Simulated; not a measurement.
# ScAl3: scans of the energy surface, part 3 of 3

Aim: for ScAl3, break the symmetry and see whether a relaxation comes back.

DFT PBEsol, scalar-relativistic, plane waves, PAW.

### 6 The reference: the undisturbed cell on the scan's mesh

input.yaml

```yaml
crystal:
  lattice:
    - [4.0712986161, 0.0, 0.0]
    - [0.0, 4.0712986161, 0.0]
    - [0.0, 0.0, 4.0712986161]
  atoms:
    - { symbol: Sc, position: [0.0, 0.0, 0.0] }
    - { symbol: Al, position: [0.5, 0.0, 0.5] }
    - { symbol: Al, position: [0.0, 0.5, 0.5] }
    - { symbol: Al, position: [0.5, 0.5, 0.0] }
basis:
  ecutwfc: 420
kpoints:
  mp_grid: { grid: [8, 8, 8] }
hamiltonian:
  xc: pbesol
scf:
  occupations: { method: gaussian, width: 0.15 }
output:
  forces: true
  stress: true
  eigenvalues: true
  write_density: true
  write_potential: true
  elf: true
  volumetric_format: npy
```

Launch:

```console
dft run input.yaml --threads 2 --pin off --max-ram 5120MiB --backend cpu --events-out ev --progress --plain --runs-dir out
```

What it wrote:

```text
Warning: RAYON_NUM_THREADS=2 ignored (pool sized by the plan → 2); use --threads N
Engine: dft, x86_64-unknown-linux-gnu
Pseudopotentials: kind: paw
Pseudopotential: Sc, paw, valence charge 11, recommended cutoff 420 eV (normal), Sc.paw
Pseudopotential: Al, paw, valence charge 3, recommended cutoff 420 eV (normal), Al.paw
Functional definition: PBEsol
  exchange = pbesol_x
  correlation = pbesol_c
Crystal: 4 atoms, lattice volume = 67.484 Å³
Basis set: ecut = 420 eV, 1357 PW (Γ), exchange–correlation on 60×60×60 points (8 copies of the dense FFT grid, shifted against one another)
Bands: 14, of which v1, the nominal top of the filled ones, is band 10 counted from 1 (9 counted from 0)
Symmetry: 48 space group operations
Space group: Pm-3m (ITA 221), of the structure as read, at distance tolerance 4.1e-5 Å
k-points: 35 of 512
Non-local potential: Sc, projectors of the file, l = 0: 3, l = 1: 2, l = 2: 3, l = 3: 1
Non-local potential: Al, projectors of the file, l = 0: 2, l = 1: 2, l = 2: 1
PAW form: soft (Blöchl's): semilocal exchange-correlation on the pseudo side does not see the compensation charge
PAW frozen core: Sc, regenerated for the run's functional, and the local potential with it (the file was generated under x = pbe(κ = 0.804, μ = 0.2195149727645171), c = pbe(β = 0.06672455060314922))
PAW frozen core: Al, regenerated for the run's functional, and the local potential with it (the file was generated under x = pbe(κ = 0.804, μ = 0.2195149727645171), c = pbe(β = 0.06672455060314922))
PAW one-centre angular grid: Sc, 590 points (default); XC on 64 Gauss nodes
PAW one-centre angular grid: Al, 110 points (default); XC on 64 Gauss nodes
Initial density: superposition of atomic densities (neutral atoms: chi_scale 0, normalization atom), corrected by the library's trained network
Initial wavefunctions: pseudopotential atomic-orbital guess
Functional: x = pbesol(κ = 0.804, μ = 0.12345679012345678), c = pbesol(β = 0.046)
SCF iter   1: F=—  HF=-3686.919185 eV  |F-HF|=—  |Δ(HF+E_count)|=         —  Δρ=3.22e-3  dr2=2.04e-2  ethr=1.77e-3  ⟨swp⟩=5.2  Hψ=2810  notcnv=0
preconditioner: auto → Kerker (q_TF=auto, 2.228 Å⁻¹)  [metal: Δε(μ)=0.061 eV  Ē_g=5.602 eV  σ=0.150 eV  W_gap=0.22  n_scr=18 (ndim 8)  ℏωp=15.7 eV  f_vac=0.000  D(μ)=1.32/eV (n_scr^D=6)]
SCF iter   2: F=—  HF=-3686.915200 eV  |F-HF|=—  |Δ(HF+E_count)|=   3.99e-3  Δρ=1.98e-3  dr2=6.26e-3  ethr=1.02e-4  ⟨swp⟩=1.0  Hψ=770  notcnv=0
SCF iter   3: F=—  HF=-3686.913282 eV  |F-HF|=—  |Δ(HF+E_count)|=   1.92e-3  Δρ=4.58e-4  dr2=3.20e-4  ethr=3.13e-5  ⟨swp⟩=2.6  Hψ=805  notcnv=0
SCF iter   4: F=—  HF=-3686.913204 eV  |F-HF|=—  |Δ(HF+E_count)|=   7.85e-5  Δρ=1.17e-4  dr2=1.07e-5  ethr=1.60e-6  ⟨swp⟩=2.1  Hψ=674  notcnv=0
SCF iter   5: F=—  HF=-3686.913275 eV  |F-HF|=—  |Δ(HF+E_count)|=   7.17e-5  Δρ=2.52e-5  dr2=2.76e-7  ethr=5.37e-8  ⟨swp⟩=2.2  Hψ=679  notcnv=0
SCF iter   6: F=-3686.913275 eV  HF=-3686.913275 eV  |F-HF|=6.88e-10  |Δ(HF+E_count)|=   1.03e-8  Δρ=3.00e-6  dr2=4.04e-9  ethr=5.00e-10  ⟨swp⟩=7.5  Hψ=2982  notcnv=0
SCF 1 converged in 6 iterations: F = -3686.913275 eV  dr2 = 4.04e-9
SCF converged after 6 iterations
Free energy (F): -3686.913275 eV
Harris-Foulkes:  -3686.913275 eV  (|F-HF|=6.88e-10)
Internal energy: -3686.897201 eV  (E = F + TS)
E sigma→0 (E₀):  -3686.905238 eV
Entropy (-TS):   -0.016074 eV (-4.019 meV/atom)
Fermi energy:    9.329967 eV
--- Per-component energies (eV) ---
  E_band       = -122.579516
  E_kinetic    = 333.970500
  E_local      = -1002.822908  (includes V_loc(G=0)·N_el)
  E_nonlocal   = 116.250308
  E_hartree    = 388.426017
  E_xc         = -223.417895
  E_vxc        = -218.529376  (∫ρ·V_xc dr)
  E_paw        = -2297.290814  (= ΣΔE_a)
  E_vpaw       = -128.300825  (= ΣTr[D̂ρ^β])
  E_aug_tail   = 0.000001  (compensation charges beyond the density's cutoff)
  E_ewald      = -1002.198853
  E_core_change = 0.186442  (= ΣΔE_core)
  E_smearing   = -0.016074  (= −TS)
  E_closure    = 0.000000  (closes the sum)
  Σ components = -3686.913275   (vs F -3686.913275, Δ=0.00e0)
--- Forces (eV/Å), atoms counted from 1 ---
  atom   1  Sc    -0.00000000    -0.00000000    -0.00000000
  atom   2  Al    -0.00000000    -0.00000000     0.00000000
  atom   3  Al     0.00000000     0.00000000     0.00000000
  atom   4  Al     0.00000000    -0.00000000     0.00000000
  max |Σ_I F_I| component: 1.08e-30 eV/Å
--- Stress (GPa, compression-positive) ---
        0.059758       0.000000       0.000000
        0.000000       0.059758       0.000000
        0.000000       0.000000       0.059758
  P = ⅓ Tr σ = 0.0598 GPa (0.598 kbar)
--- Band table (eV; the first three rows and the last of 35) ---
  k-point 0: bands = ["-39.3992", "-18.2038", "-18.2038", "-18.2038", "-0.7722", "6.6670", "6.6670", "7.4958", "7.4958", "7.4958", "10.5211", "10.6116", "10.6116", "10.6116"]
  k-point 1: bands = ["-39.3990", "-18.2090", "-18.2034", "-18.2034", "-0.6271", "5.6153", "6.7795", "7.5111", "7.5111", "8.1695", "10.5313", "10.5313", "10.6574", "11.1052"]
  k-point 2: bands = ["-39.3985", "-18.2214", "-18.2024", "-18.2024", "-0.1990", "4.1580", "7.0988", "7.5434", "7.5434", "8.9633", "10.3946", "10.3946", "10.7739", "11.7976"]
  k-point 34: bands = ["-39.3952", "-18.2293", "-18.2293", "-18.2293", "4.4961", "4.4961", "4.4961", "4.7862", "6.3483", "6.3483", "6.3483", "10.2525", "11.9438", "11.9438"]
```

Wall time 0.62 s (2 threads of AMD EPYC 9R45 (Zen 5), shared host); peak memory 0.42 GiB.

Density in a lattice plane of the grid's cell (edges 4.07 and 4.07 Å, at 0.000 of the third edge), which holds Sc and Al.

Values in e/Å³, 12 rows by 12 columns:
```
6.33 4.69 1.55 0.27 0.14 0.14 0.14 0.14 0.14 0.27 1.55 4.69
2.33 1.55 0.53 0.20 0.16 0.17 0.18 0.17 0.16 0.20 0.53 1.55
0.34 0.27 0.20 0.18 0.20 0.21 0.22 0.21 0.20 0.18 0.20 0.27
0.13 0.14 0.16 0.20 0.22 0.19 0.17 0.19 0.22 0.20 0.16 0.14
0.13 0.14 0.17 0.21 0.19 0.10 0.08 0.10 0.19 0.21 0.17 0.14
0.13 0.14 0.18 0.22 0.17 0.08 0.06 0.08 0.17 0.22 0.18 0.14
0.13 0.14 0.17 0.21 0.19 0.10 0.08 0.10 0.19 0.21 0.17 0.14
0.13 0.14 0.16 0.20 0.22 0.19 0.17 0.19 0.22 0.20 0.16 0.14
0.34 0.27 0.20 0.18 0.20 0.21 0.22 0.21 0.20 0.18 0.20 0.27
2.33 1.55 0.53 0.20 0.16 0.17 0.18 0.17 0.16 0.20 0.53 1.55
6.33 4.69 1.55 0.27 0.14 0.14 0.14 0.14 0.14 0.27 1.55 4.69
7.44 6.33 2.33 0.34 0.13 0.13 0.13 0.13 0.13 0.34 2.33 6.33
```
Columns run along the first of these edges and rows up along the second, over one cell in 12 and 12 even steps from the bottom left corner. Atoms in the plane (fractional): Sc at (0.00, 0.00), Al at (0.50, 0.50).

ELF in the same plane.

Ten even steps from ' ' (0.00) to '@' (0.71):
```
::==##@@%%++::....--==++++++==--....::++%%@@##==
##%%@@@@##==....::==++******++==::....==##@@@@%%
@@@@@@##==::..::--++####%%####++--::..::==##@@@@
##**++--::..::--++##%%%%%%%%%%##++--::..::--++**
::::......::==**##%%%%@@@@@@%%%%##**==::......::
......::--==**##%%######**######%%##**==--::....
::::::--++**##%%##++==::::::==++##%%##**++--::::
--====++##%%%%%%++::..      ..::++%%%%%%##++====
++++**##%%%%%%##==..  ..::..  ..==##%%%%%%##**++
++++**##%%@@@@##--  ..::--::..  --##@@@@%%##**++
++++**##%%%%%%##==..  ..::..  ..==##%%%%%%##**++
--====++##%%%%%%++::..      ..::++%%%%%%##++====
::::::--++**##%%##++==::::::==++##%%##**++--::::
......::--==**##%%######**######%%##**==--::....
::::......::==**##%%%%@@@@@@%%%%##**==::......::
##**++--::..::--++##%%%%%%%%%%##++--::..::--++**
@@@@@@##==::..::--++####%%####++--::..::==##@@@@
##%%@@@@##==....::==++******++==::....==##@@@@%%
::==##@@%%++::....--==++++++==--....::++%%@@##==
  ..**@@@@**::  ..::==++++++==::..  ::**@@@@**..
```
Columns run along the first of these edges and rows up along the second, over one cell in 24 and 20 even steps from the bottom left corner. Atoms in the plane (fractional): Sc at (0.00, 0.00), Al at (0.50, 0.50).

Both are smooth fields of the valence electrons: close to the nuclei they are not physical.

Outside the cores ELF peaks at 0.72 on the Al–Al line, 1.2 Å from Al.

The reference gives a free energy of -3686.9133 eV, pressure 0.06 GPa, largest force 0.000 eV/Å and gap on the mesh none (metal).

### 7 Breaking the symmetry

Cell sheared at random, sigma 0.06, atoms nudged by 0.01 Å. Displacements in the unstrained cell, with the mean shift removed:

```
atom  ux (Å)  uy (Å)  uz (Å)
 Sc1  -0.011   0.000  -0.003
 Al2   0.008  -0.001  -0.001
 Al3   0.004  -0.011   0.011
 Al4  -0.001   0.011  -0.007
```

Strain (xx, yy, zz, yz, xz, xy; engineering shear): (-0.0610, 0.0725, -0.0115, -0.1506, 0.0466, -0.0269).

### 8 Single point of the disturbed structure

input.yaml

```yaml
crystal:
  lattice:
    - [3.8230566415, -0.0547976569, 0.0948095648]
    - [-0.0547976569, 4.3662856794, -0.3065758546]
    - [0.0948095648, -0.3065758546, 4.0245535274]
  atoms:
    - { symbol: Sc, position: [-0.0026294759, 0.000121394, -0.0007725498] }
    - { symbol: Al, position: [0.5020194694, -0.0003402432, 0.499826922] }
    - { symbol: Al, position: [0.0008669996, 0.4974098224, 0.5026184617] }
    - { symbol: Al, position: [0.4997430068, 0.5028090267, -0.0016728339] }
basis:
  ecutwfc: 420
kpoints:
  mp_grid: { grid: [8, 8, 8] }
hamiltonian:
  xc: pbesol
scf:
  occupations: { method: gaussian, width: 0.15 }
output:
  forces: true
  stress: true
  eigenvalues: true
```

Launch:

```console
dft run input.yaml --threads 2 --pin off --max-ram 5120MiB --backend cpu --events-out ev --progress --plain --runs-dir out
```

What it wrote, cut to the lines that bear on the results:

```text
Warning: RAYON_NUM_THREADS=2 ignored (pool sized by the plan → 2); use --threads N
[...]
[... 4 set-up lines as earlier in the session ...]
[...]
Crystal: 4 atoms, lattice volume = 66.773 Å³
[...]
  atom   4  Al    -0.04615974    -0.07159976     0.05937356
[...]
--- Stress (GPa, compression-positive) ---
        8.627558       2.032580      -5.348325
        2.032580      -3.882062       7.389907
       -5.348325       7.389907       7.585593
  P = ⅓ Tr σ = 4.1104 GPa (41.104 kbar)
--- Band table (eV; the first three rows and the last of 260) ---
  k-point 0: bands = ["-39.2956", "-18.1520", "-18.1029", "-18.0676", "-0.7155", "6.1749", "6.6640", "7.3023", "7.9027", "8.5687", "10.0067", "10.7534", "10.8565", "11.0812"]
[...]
```

It took 3.9 s on 2 threads of AMD EPYC 9R45 (Zen 5), shared host; peak memory 0.61 GiB.

### 9 Relaxation of the disturbed structure

Changes to input.yaml since step 8:

```diff
@@ -22 +22,5 @@
   eigenvalues: true
+relax:
+  adjacent_minimum: "off"
+  f_tol: 0.01
+  max_steps: 80
```

Launch:

```console
dft run input.yaml --threads 2 --pin off --max-ram 5120MiB --backend cpu --events-out ev --progress --plain --runs-dir out
```

What it wrote, cut to the lines that bear on the results:

```text
Warning: output.stress: scf.convergence.dr2_threshold = 1e-7 eV (the SCF's general default) is looser than the 4e-10 eV advised for a printed stress (1e-10 eV for each atom of the cell: 4). What an SCF threshold leaves in a stress goes as its square root, and in the free energy as the [...]
Warning: RAYON_NUM_THREADS=2 ignored (pool sized by the plan → 2); use --threads N
[...]
[... 3 set-up lines as earlier in the session ...]
[...]
  k-point 0: bands = ["-39.2956", "-18.1518", "-18.1028", "-18.0674", "-0.7155", "6.1757", "6.6652", "7.3017", "7.9020", "8.5689", "10.0076", "10.7538", "10.8571", "11.0815"]
[...]
--- Relaxed structure (4 steps of the walk, 4 accepted, 0 SCFs on fresh bases) ---
  F+E_penalty+E_count = -3686.38469199 eV   max|allowed force component| = 1.573e-3 eV/Å
  atoms:
    - { symbol: Sc, position: [3.270421631083858e-5, 3.698736158674005e-5, -6.148239250769298e-6] }
    - { symbol: Al, position: [0.5000073799931315, -3.5428787558890174e-5, 0.5000084108149985] }
    - { symbol: Al, position: [-4.481791148454144e-5, 0.4999616441689936, 0.49999956747552715] }
    - { symbol: Al, position: [0.5000047336020422, 0.5000367971569788, -1.830051274888389e-6] }
```

Wall time 14 s (2 threads of AMD EPYC 9R45 (Zen 5), shared host); peak memory 0.66 GiB.

The steps of the relaxation:

```
step  E - E(step 1) (eV/cell)  largest force component (eV/Å)
   1                   0.0000                          0.1547
   2                  -0.0009                          0.1736
   3                  -0.0025                          0.0017
   4                  -0.0025                          0.0016
```

Step 1 is the start.

### 10 What came out

What follows sums up all 3 parts. 

| quantity | value |
| --- | --- |
| cost of the disturbance (symmetry broken, then relaxed, step 3) | 199.2 meV/atom |
| end of the relaxation, from the reference (symmetry broken, then relaxed, step 3) | -0.0 meV/atom |
| final space group (symmetry broken, then relaxed, step 3) | Pm-3m (tolerance 0.05 Å; reference Pm-3m) |
| volume change (symmetry broken, then relaxed, step 3) | +0.01 % |
| cost of the disturbance (test of stability by relaxation, step 7) | 132.8 meV/atom |
| end of the relaxation, from the reference (test of stability by relaxation, step 7) | +132.1 meV/atom |
| final space group (test of stability by relaxation, step 7) | P-1 (tolerance 0.05 Å; reference Pm-3m) |

In words: Symmetry broken, then relaxed, step 3: it comes back to the reference (within 1.5 meV/atom), so the structure resists this disturbance. Test of stability by relaxation, step 7: it ends 132.1 meV/atom above the reference, since the strained cell was held fixed.
